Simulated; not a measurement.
# ZnS (Wurtzite-2H): a point defect seen from the nuclei (N on an S site)

How do the nuclei near a point defect see it? The defect is N on an S site in ZnS (Wurtzite-2H) (cell charge -1), first unrelaxed. The cell is a supercell built from a structure deposited in the COD. Planned: a single point, then a relaxation, then a check of width with method.

Method: DFT, PBE, plane-wave PAW, default files, scalar-relativistic, as far as a step names no other.

## 1. The structure to begin with

The structure is trigonal, space group P3m1 (No. 156). The conventional cell has a = 7.622 Å, b = 7.622 Å, c = 12.468 Å, α = 90.00°, β = 90.00°, γ = 120.00°. Zn (site symmetry 3m) is surrounded by 3 S at 2.31 Å and 1 N at 2.40 Å. Zn (site symmetry 3m) is surrounded by 4 S at 2.31 to 2.40 Å. Zn (site symmetry m) is surrounded by 4 S at 2.31 to 2.40 Å. Zn (site symmetry m) is surrounded by 3 S at 2.31 to 2.40 Å and 1 N at 2.31 Å. Only part of the 16 independent sites is listed.

Coordinates:

```cif
data_structure
_symmetry_space_group_name_H-M 'P3m1'
_symmetry_Int_Tables_number 156
_cell_length_a 7.6220
_cell_length_b 7.6220
_cell_length_c 12.4680
_cell_angle_alpha 90.000
_cell_angle_beta 90.000
_cell_angle_gamma 120.000
_cell_volume 627.29
loop_
_atom_site_label
_atom_site_type_symbol
_atom_site_symmetry_multiplicity
_atom_site_Wyckoff_symbol
_atom_site_fract_x
_atom_site_fract_y
_atom_site_fract_z
_atom_site_occupancy
Zn1 Zn 1 a 0.00000 0.00000 0.00000 1
Zn2 Zn 1 a 0.00000 0.00000 0.50000 1
Zn3 Zn 3 d 0.00000 0.50000 0.00000 1
Zn4 Zn 3 d 0.00000 0.50000 0.50000 1
Zn5 Zn 3 d 0.16667 0.83333 0.25000 1
Zn6 Zn 3 d 0.16667 0.83333 0.75000 1
Zn7 Zn 1 c 0.66667 0.33333 0.25000 1
Zn8 Zn 1 c 0.66667 0.33333 0.75000 1
N1 N 1 a 0.00000 0.00000 0.19250 1
S1 S 1 a 0.00000 0.00000 0.69250 1
S2 S 3 d 0.00000 0.50000 0.19250 1
S3 S 3 d 0.00000 0.50000 0.69250 1
S4 S 3 d 0.16667 0.83333 0.44250 1
S5 S 3 d 0.16667 0.83333 0.94250 1
S6 S 1 c 0.66667 0.33333 0.44250 1
S7 S 1 c 0.66667 0.33333 0.94250 1
```

Atom 17 of the input is the impurity.

## 2. Gradients at the starting positions

File input.yaml:

```yaml
crystal:
  lattice:
    - [7.622, 0.0, 0.0]
    - [-3.811, 6.6008456276, 0.0]
    - [0.0, 0.0, 12.468]
  atoms:
    - { symbol: Zn, position: [0.1666666666, 0.3333333334, 0.0] }
    - { symbol: Zn, position: [0.1666666666, 0.3333333334, 0.5] }
    - { symbol: Zn, position: [0.1666666666, 0.8333333334, 0.0] }
    - { symbol: Zn, position: [0.1666666666, 0.8333333334, 0.5] }
    - { symbol: Zn, position: [0.6666666666, 0.3333333334, 0.0] }
    - { symbol: Zn, position: [0.6666666666, 0.3333333334, 0.5] }
    - { symbol: Zn, position: [0.6666666666, 0.8333333334, 0.0] }
    - { symbol: Zn, position: [0.6666666666, 0.8333333334, 0.5] }
    - { symbol: Zn, position: [0.3333333334, 0.1666666666, 0.25] }
    - { symbol: Zn, position: [0.3333333334, 0.1666666666, 0.75] }
    - { symbol: Zn, position: [0.3333333334, 0.6666666666, 0.25] }
    - { symbol: Zn, position: [0.3333333334, 0.6666666666, 0.75] }
    - { symbol: Zn, position: [0.8333333334, 0.1666666666, 0.25] }
    - { symbol: Zn, position: [0.8333333334, 0.1666666666, 0.75] }
    - { symbol: Zn, position: [0.8333333334, 0.6666666666, 0.25] }
    - { symbol: Zn, position: [0.8333333334, 0.6666666666, 0.75] }
    - { symbol: "N", position: [0.1666666666, 0.3333333334, 0.1925] }
    - { symbol: S, position: [0.1666666666, 0.3333333334, 0.6925] }
    - { symbol: S, position: [0.1666666666, 0.8333333334, 0.1925] }
    - { symbol: S, position: [0.1666666666, 0.8333333334, 0.6925] }
    - { symbol: S, position: [0.6666666666, 0.3333333334, 0.1925] }
    - { symbol: S, position: [0.6666666666, 0.3333333334, 0.6925] }
    - { symbol: S, position: [0.6666666666, 0.8333333334, 0.1925] }
    - { symbol: S, position: [0.6666666666, 0.8333333334, 0.6925] }
    - { symbol: S, position: [0.3333333334, 0.1666666666, 0.4425] }
    - { symbol: S, position: [0.3333333334, 0.1666666666, 0.9425] }
    - { symbol: S, position: [0.3333333334, 0.6666666666, 0.4425] }
    - { symbol: S, position: [0.3333333334, 0.6666666666, 0.9425] }
    - { symbol: S, position: [0.8333333334, 0.1666666666, 0.4425] }
    - { symbol: S, position: [0.8333333334, 0.1666666666, 0.9425] }
    - { symbol: S, position: [0.8333333334, 0.6666666666, 0.4425] }
    - { symbol: S, position: [0.8333333334, 0.6666666666, 0.9425] }
total_charge: -1
kpoints:
  mp_grid: { grid: [3, 3, 2] }
scf:
  occupations: { method: fermi_dirac, width: 0.01 }
hamiltonian:
  xc: pbe
  pseudopotentials: { kind: paw }
output:
  forces: true
  stress: true
  populations: true
  efg:
    quadrupole_moments_barn: { Zn: 0.122, "N": 0.02044, S: -0.0694 }
    contact_densities: true
```

Run with:

```bash
dft run input.yaml --threads 1 --pin off --max-ram 3072MiB --backend cpu --events-out ev --progress --plain --runs-dir out
```

Log:

```text
Warning: RAYON_NUM_THREADS=1 ignored (pool sized by the plan → 1); use --threads N
Engine: dft, x86_64-unknown-linux-gnu
Pseudopotentials: kind: paw
Pseudopotential: Zn, paw, valence charge 12, recommended cutoff 420 eV (normal), Zn.paw
Pseudopotential: N, paw, valence charge 5, recommended cutoff 420 eV (normal), N.paw
Pseudopotential: S, paw, valence charge 6, recommended cutoff 420 eV (normal), S.paw
Functional definition: PBE
  parameter kappa = 0.804
  parameter beta = 0.06672455060314922
  exchange = pbe_x(kappa = kappa, mu = beta*pi^2/3)
  correlation = pbe_c(beta = beta)
Crystal: 32 atoms, lattice volume = 627.286 Å³
Basis set: ecut = 420 eV, 12287 PW (Γ), exchange–correlation on 108×108×180 points (8 copies of the dense FFT grid, shifted against one another)
Bands: 176, of which v1, the nominal top of the filled ones, is band 144 counted from 1 (143 counted from 0)
Symmetry: 6 space group operations
Space group: P3m1 (ITA 156), of the structure as read, at distance tolerance 8.6e-5 Å
k-points: 6 of 18 (time reversal used)
Non-local potential: Zn, projectors of the file, l = 0: 2, l = 1: 2, l = 2: 3, l = 3: 1
Non-local potential: N, projectors of the file, l = 0: 2, l = 1: 2, l = 2: 1
Non-local potential: S, projectors of the file, l = 0: 2, l = 1: 2, l = 2: 2
PAW form: soft (Blöchl's): semilocal exchange-correlation on the pseudo side does not see the compensation charge
PAW one-centre angular grid: Zn, 590 points (default); XC on 64 Gauss nodes
PAW one-centre angular grid: N, 110 points (default); XC on 64 Gauss nodes
PAW one-centre angular grid: S, 110 points (default); XC on 64 Gauss nodes
Initial density: superposition of atomic densities (neutral atoms scaled as one to the charged cell's electrons: chi_scale 0, normalization atom), corrected by the library's trained network
Initial wavefunctions: pseudopotential atomic-orbital guess
Functional: x = pbe(κ = 0.804, μ = 0.2195149727645171), c = pbe(β = 0.06672455060314922)
SCF iter   1: F=—  HF=-67034.728209 eV  |F-HF|=—  |Δ(HF+E_count)|=         —  Δρ=1.73e-2  dr2=1.88e0  ethr=1.77e-3  ⟨swp⟩=6.7  Hψ=4514  notcnv=0  defer=48
preconditioner: auto → Resta (q_TF=auto, 2.396 Å⁻¹)  ε∞=7.0  [insulator: Δε(μ)=1.330 eV  Ē_g=10.311 eV  σ=0.010 eV  W_gap=1.00  n_scr=134 (ndim 8)  ℏωp=25.2 eV  f_vac=0.042  D(μ)=0.00/eV (n_scr^D=0)  ε∞_Penn≈7.0]
SCF iter   2: F=—  HF=-67034.317175 eV  |F-HF|=—  |Δ(HF+E_count)|=   4.11e-1  Δρ=5.53e-3  dr2=2.10e-1  ethr=6.51e-4  ⟨swp⟩=2.0  Hψ=2024  notcnv=0  defer=160
SCF iter   3: F=—  HF=-67034.227295 eV  |F-HF|=—  |Δ(HF+E_count)|=   8.99e-2  Δρ=2.61e-3  dr2=1.09e-1  ethr=7.28e-5  ⟨swp⟩=2.0  Hψ=2024  notcnv=0  defer=160
SCF iter   4: F=—  HF=-67034.201006 eV  |F-HF|=—  |Δ(HF+E_count)|=   2.63e-2  Δρ=1.22e-3  dr2=1.88e-2  ethr=3.78e-5  ⟨swp⟩=2.7  Hψ=1642  notcnv=0  defer=160
SCF iter   5: F=—  HF=-67034.201386 eV  |F-HF|=—  |Δ(HF+E_count)|=   3.80e-4  Δρ=1.39e-3  dr2=1.45e-2  ethr=6.53e-6  ⟨swp⟩=2.0  Hψ=2023  notcnv=0  defer=161
SCF iter   6: F=—  HF=-67034.198276 eV  |F-HF|=—  |Δ(HF+E_count)|=   3.11e-3  Δρ=1.82e-4  dr2=4.82e-4  ethr=5.04e-6  ⟨swp⟩=2.2  Hψ=1701  notcnv=0  defer=161
SCF iter   7: F=—  HF=-67034.198509 eV  |F-HF|=—  |Δ(HF+E_count)|=   2.33e-4  Δρ=8.42e-5  dr2=6.11e-5  ethr=1.68e-7  ⟨swp⟩=2.2  Hψ=1698  notcnv=0  defer=161
SCF iter   8: F=—  HF=-67034.198000 eV  |F-HF|=—  |Δ(HF+E_count)|=   5.09e-4  Δρ=7.25e-5  dr2=1.88e-5  ethr=2.12e-8  ⟨swp⟩=2.0  Hψ=1726  notcnv=0  defer=161
SCF iter   9: F=—  HF=-67034.197993 eV  |F-HF|=—  |Δ(HF+E_count)|=   7.21e-6  Δρ=1.94e-5  dr2=3.71e-6  ethr=6.54e-9  ⟨swp⟩=2.0  Hψ=1669  notcnv=0  defer=161
SCF iter  10: F=—  HF=-67034.197995 eV  |F-HF|=—  |Δ(HF+E_count)|=   2.42e-6  Δρ=5.87e-6  dr2=3.70e-7  ethr=1.29e-9  ⟨swp⟩=2.0  Hψ=1669  notcnv=0  defer=161
SCF iter  11: F=-67034.197996 eV  HF=-67034.197996 eV  |F-HF|=1.85e-8  |Δ(HF+E_count)|=   5.29e-7  Δρ=1.80e-6  dr2=2.75e-8  ethr=3.47e-11  ⟨swp⟩=13.7  Hψ=6230  notcnv=0
SCF 1 converged in 11 iterations: F = -67034.197996 eV  dr2 = 2.75e-8
SCF converged after 11 iterations
Free energy (F): -67034.197996 eV
Harris-Foulkes:  -67034.197996 eV  (|F-HF|=1.85e-8)
Internal energy: -67034.197996 eV  (E = F + TS)
E sigma→0 (E₀):  -67034.197996 eV
Fermi energy:    7.397040 eV
--- Per-component energies (eV) ---
  E_band       = 54.418104
  E_kinetic    = 3839.687702
  E_local      = -32805.190625  (includes V_loc(G=0)·N_el)
  E_nonlocal   = 10304.540198
  E_hartree    = 13698.356431
  E_xc         = -3719.594733
  E_vxc        = -2229.614075  (∫ρ·V_xc dr)
  E_paw        = -38383.406093  (= ΣΔE_a)
  E_vpaw       = -6451.712519  (= ΣTr[D̂ρ^β])
  E_aug_tail   = -0.005875  (compensation charges beyond the density's cutoff)
  E_ewald      = -19968.585002
  E_smearing   = -0.000000  (= −TS)
  E_closure    = 0.000000  (closes the sum)
  E_deformation_potential = -11.719615  (in the stress; not in F)
  Σ components = -67034.197996   (vs F -67034.197996, Δ=0.00e0)
--- Forces (eV/Å), atoms counted from 1 ---
  atom   1  Zn     0.00000000    -0.00000000     2.60732853
  atom   2  Zn     0.00000000    -0.00000000     0.03094803
  atom   3  Zn     0.05293081     0.03055962     0.53927304
  atom   4  Zn     0.08491768     0.04902725     0.21766883
  atom   5  Zn     0.00000000    -0.06111923     0.53927304
  atom   6  Zn     0.00000000    -0.09805449     0.21766883
  atom   7  Zn    -0.05293081     0.03055962     0.53927304
  atom   8  Zn    -0.08491768     0.04902725     0.21766883
  atom   9  Zn    -2.09735514     1.21090855    -0.69470706
  atom  10  Zn     0.02473849    -0.01428277     0.50405577
  atom  11  Zn     0.00000000    -2.42181711    -0.69470706
  atom  12  Zn     0.00000000     0.02856555     0.50405577
  atom  13  Zn     2.09735514     1.21090855    -0.69470706
  atom  14  Zn    -0.02473849    -0.01428277     0.50405577
  atom  15  Zn     0.00000000     0.00000000     0.05670019
  atom  16  Zn     0.00000000     0.00000000     0.41859154
  atom  17  N      0.00000000    -0.00000000     0.00771628
  atom  18  S      0.00000000    -0.00000000    -0.31189891
  atom  19  S     -0.02363211    -0.01364400    -0.33766611
  atom  20  S     -0.04016947    -0.02319186    -0.32417258
  atom  21  S      0.00000000     0.02728801    -0.33766611
  atom  22  S      0.00000000     0.04638371    -0.32417258
  atom  23  S      0.02363211    -0.01364400    -0.33766611
  atom  24  S      0.04016947    -0.02319186    -0.32417258
  atom  25  S      0.05691064    -0.03285737    -0.04284857
  atom  26  S      0.07701480    -0.04446452    -0.58007348
  atom  27  S      0.00000000     0.06571475    -0.04284857
  atom  28  S      0.00000000     0.08892903    -0.58007348
  atom  29  S     -0.05691064    -0.03285737    -0.04284857
  atom  30  S     -0.07701480    -0.04446452    -0.58007348
  atom  31  S      0.00000000     0.00000000    -0.19793815
  atom  32  S      0.00000000     0.00000000    -0.45602007
  max |Σ_I F_I| component: 1.69e-5 eV/Å
--- Stress (GPa, compression-positive) ---
        1.332266       0.000000       0.000000
        0.000000       1.332266      -0.000000
        0.000000      -0.000000      -0.533132
  P = ⅓ Tr σ = 0.7105 GPa (7.105 kbar)
--- PAW observables at the nuclei: V_zz in 10²¹ V/m², potentials from the cell's mean, atoms counted from 1 ---
  atom   1  Zn V_zz =    +0.284538   η = 0.0000   by run symmetry: allowed   C_q = +0.8394 MHz
            electrostatic potential = -3941.917548 V   contact ρ = 166604.659058 e/Å³
  atom   2  Zn V_zz =    +2.165698   η = 0.0000   by run symmetry: allowed   C_q = +6.3887 MHz
            electrostatic potential = -3941.257675 V   contact ρ = 166604.081454 e/Å³
  atom   3  Zn V_zz =    +1.268947   η = 0.2126   by run symmetry: allowed   C_q = +3.7433 MHz
            electrostatic potential = -3941.319716 V   contact ρ = 166604.078029 e/Å³
  atom   4  Zn V_zz =    +2.238229   η = 0.1327   by run symmetry: allowed   C_q = +6.6027 MHz
            electrostatic potential = -3941.212935 V   contact ρ = 166604.492370 e/Å³
  atom   5  Zn V_zz =    +1.268947   η = 0.2126   by run symmetry: allowed   C_q = +3.7433 MHz
            electrostatic potential = -3941.319716 V   contact ρ = 166604.078029 e/Å³
  atom   6  Zn V_zz =    +2.238229   η = 0.1327   by run symmetry: allowed   C_q = +6.6027 MHz
            electrostatic potential = -3941.212935 V   contact ρ = 166604.492369 e/Å³
  atom   7  Zn V_zz =    +1.268947   η = 0.2126   by run symmetry: allowed   C_q = +3.7433 MHz
            electrostatic potential = -3941.319716 V   contact ρ = 166604.078029 e/Å³
  atom   8  Zn V_zz =    +2.238229   η = 0.1327   by run symmetry: allowed   C_q = +6.6027 MHz
            electrostatic potential = -3941.212935 V   contact ρ = 166604.492370 e/Å³
  atom   9  Zn V_zz =    +2.763769   η = 0.2705   by run symmetry: allowed   C_q = +8.1530 MHz
            electrostatic potential = -3942.192146 V   contact ρ = 166604.719707 e/Å³
  atom  10  Zn V_zz =    +1.130519   η = 0.0393   by run symmetry: allowed   C_q = +3.3350 MHz
            electrostatic potential = -3941.105707 V   contact ρ = 166604.395870 e/Å³
  atom  11  Zn V_zz =    +2.763769   η = 0.2705   by run symmetry: allowed   C_q = +8.1530 MHz
            electrostatic potential = -3942.192146 V   contact ρ = 166604.719707 e/Å³
  atom  12  Zn V_zz =    +1.130519   η = 0.0393   by run symmetry: allowed   C_q = +3.3350 MHz
            electrostatic potential = -3941.105707 V   contact ρ = 166604.395869 e/Å³
  atom  13  Zn V_zz =    +2.763769   η = 0.2705   by run symmetry: allowed   C_q = +8.1530 MHz
            electrostatic potential = -3942.192146 V   contact ρ = 166604.719707 e/Å³
  atom  14  Zn V_zz =    +1.130519   η = 0.0393   by run symmetry: allowed   C_q = +3.3350 MHz
            electrostatic potential = -3941.105707 V   contact ρ = 166604.395870 e/Å³
  atom  15  Zn V_zz =    +2.779980   η = 0.0000   by run symmetry: allowed   C_q = +8.2008 MHz
            electrostatic potential = -3941.499963 V   contact ρ = 166604.258541 e/Å³
  atom  16  Zn V_zz =    +1.499414   η = 0.0000   by run symmetry: allowed   C_q = +4.4232 MHz
            electrostatic potential = -3941.064639 V   contact ρ = 166604.320284 e/Å³
  atom  17  N  V_zz =    +0.470263   η = 0.0000   by run symmetry: allowed   C_q = +0.2324 MHz
            electrostatic potential = -515.148202 V   contact ρ = 1418.092793 e/Å³
  atom  18  S  V_zz =    -1.130251   η = 0.0000   by run symmetry: allowed   C_q = +1.8967 MHz
            electrostatic potential = -1632.608913 V   contact ρ = 19764.941219 e/Å³
  atom  19  S  V_zz =    -1.550086   η = 0.3278   by run symmetry: allowed   C_q = +2.6012 MHz
            electrostatic potential = -1633.166693 V   contact ρ = 19765.234551 e/Å³
  atom  20  S  V_zz =    -1.123227   η = 0.1098   by run symmetry: allowed   C_q = +1.8849 MHz
            electrostatic potential = -1632.615707 V   contact ρ = 19764.983326 e/Å³
  atom  21  S  V_zz =    -1.550086   η = 0.3278   by run symmetry: allowed   C_q = +2.6012 MHz
            electrostatic potential = -1633.166693 V   contact ρ = 19765.234551 e/Å³
  atom  22  S  V_zz =    -1.123227   η = 0.1098   by run symmetry: allowed   C_q = +1.8849 MHz
            electrostatic potential = -1632.615707 V   contact ρ = 19764.983326 e/Å³
  atom  23  S  V_zz =    -1.550086   η = 0.3278   by run symmetry: allowed   C_q = +2.6012 MHz
            electrostatic potential = -1633.166693 V   contact ρ = 19765.234551 e/Å³
  atom  24  S  V_zz =    -1.123227   η = 0.1098   by run symmetry: allowed   C_q = +1.8849 MHz
            electrostatic potential = -1632.615707 V   contact ρ = 19764.983326 e/Å³
  atom  25  S  V_zz =    -1.944185   η = 0.1989   by run symmetry: allowed   C_q = +3.2625 MHz
            electrostatic potential = -1632.865886 V   contact ρ = 19765.174900 e/Å³
  atom  26  S  V_zz =    -0.924373   η = 0.2517   by run symmetry: allowed   C_q = +1.5512 MHz
            electrostatic potential = -1632.861272 V   contact ρ = 19765.158631 e/Å³
  atom  27  S  V_zz =    -1.944185   η = 0.1989   by run symmetry: allowed   C_q = +3.2625 MHz
            electrostatic potential = -1632.865886 V   contact ρ = 19765.174900 e/Å³
  atom  28  S  V_zz =    -0.924373   η = 0.2517   by run symmetry: allowed   C_q = +1.5512 MHz
            electrostatic potential = -1632.861272 V   contact ρ = 19765.158631 e/Å³
  atom  29  S  V_zz =    -1.944185   η = 0.1989   by run symmetry: allowed   C_q = +3.2625 MHz
            electrostatic potential = -1632.865886 V   contact ρ = 19765.174900 e/Å³
  atom  30  S  V_zz =    -0.924373   η = 0.2517   by run symmetry: allowed   C_q = +1.5512 MHz
            electrostatic potential = -1632.861272 V   contact ρ = 19765.158631 e/Å³
  atom  31  S  V_zz =    -1.054324   η = 0.0000   by run symmetry: allowed   C_q = +1.7692 MHz
            electrostatic potential = -1632.727876 V   contact ρ = 19764.940310 e/Å³
  atom  32  S  V_zz =    -0.238217   η = 0.0000   by run symmetry: allowed   C_q = +0.3997 MHz
            electrostatic potential = -1632.733609 V   contact ρ = 19764.926808 e/Å³
--- Band table (eV; the first three rows and the last of 6) ---
[... 4 lines left out ...]
--- Löwdin populations: 32 sites ---
  site symbol       q [e]
     0     Zn     10.7587
     1     Zn     10.7201
     2     Zn     10.7196
     3     Zn     10.7252
     4     Zn     10.7196
     5     Zn     10.7252
     6     Zn     10.7196
     7     Zn     10.7252
     8     Zn     10.7612
     9     Zn     10.7246
    10     Zn     10.7612
    11     Zn     10.7246
    12     Zn     10.7612
    13     Zn     10.7246
    14     Zn     10.7205
    15     Zn     10.7238
    16      N      6.4700
    17      S      7.1030
    18      S      7.0967
    19      S      7.1038
    20      S      7.0967
    21      S      7.1038
    22      S      7.0967
    23      S      7.1038
    24      S      7.0988
    25      S      7.0968
    26      S      7.0988
    27      S      7.0968
    28      S      7.0988
    29      S      7.0968
    30      S      7.1010
    31      S      7.1009
  spilling = 0.011534 (of n_electrons = 288.000000)
```

Run time: 96 s. Hardware: 1 thread of an x86-64 CPU, shared host; peak memory 1.3 GiB.

The run ends with gap on the mesh 0.74 eV, largest force 2.607 eV/Å, pressure 0.7 GPa.

Site by site (atoms counted from 1): 11 of 16, those nearest the defect, the farthest of each element and the two largest gradients.

```
site       atoms  distance from the defect (Å)  V_zz (10²¹ V/m²)     η     C_Q (MHz)
   N          17                          0.00              0.47  0.00   0.232 (¹⁴N)
 Zn9   9, 11, 13                          2.31              2.76  0.27   8.15 (⁶⁷Zn)
 Zn1           1                          2.40              0.28  0.00  0.839 (⁶⁷Zn)
 S19  19, 21, 23                          3.81             -1.55  0.33    2.60 (³³S)
 S25  25, 27, 29                          3.82             -1.94  0.20    3.26 (³³S)
 S26  26, 28, 30                          3.82             -0.92  0.25    1.55 (³³S)
 Zn2           2                          3.83              2.17  0.00   6.39 (⁶⁷Zn)
Zn15          15                          4.46              2.78  0.00   8.20 (⁶⁷Zn)
 Zn3     3, 5, 7                          4.50              1.27  0.21   3.74 (⁶⁷Zn)
Zn16          16                          7.06              1.50  0.00   4.42 (⁶⁷Zn)
 S20  20, 22, 24                          7.31             -1.12  0.11    1.88 (³³S)
```

Conventions: |V_zz| ≥ |V_yy| ≥ |V_xx|, η = (V_xx − V_yy)/V_zz, C_Q = eQV_zz/h. Quadrupole moments are those of Pyykkö's year-2017 table.

Direction of the V_zz axis (Cartesian unit vector):

```
site  atom      x     y     z
 Zn1     1   0.00  0.00  1.00
 Zn2     2   0.00  0.00  1.00
 Zn3     3   0.09  0.05  1.00
 Zn4     4   0.01  0.01  1.00
 Zn9     9  -0.04  0.02  1.00
Zn10    10  -0.05  0.03  1.00
Zn15    15   0.00  0.00  1.00
Zn16    16   0.00  0.00  1.00
   N    17   0.00  0.00  1.00
 S18    18   0.00  0.00  1.00
```

[end of part 1 of 3]
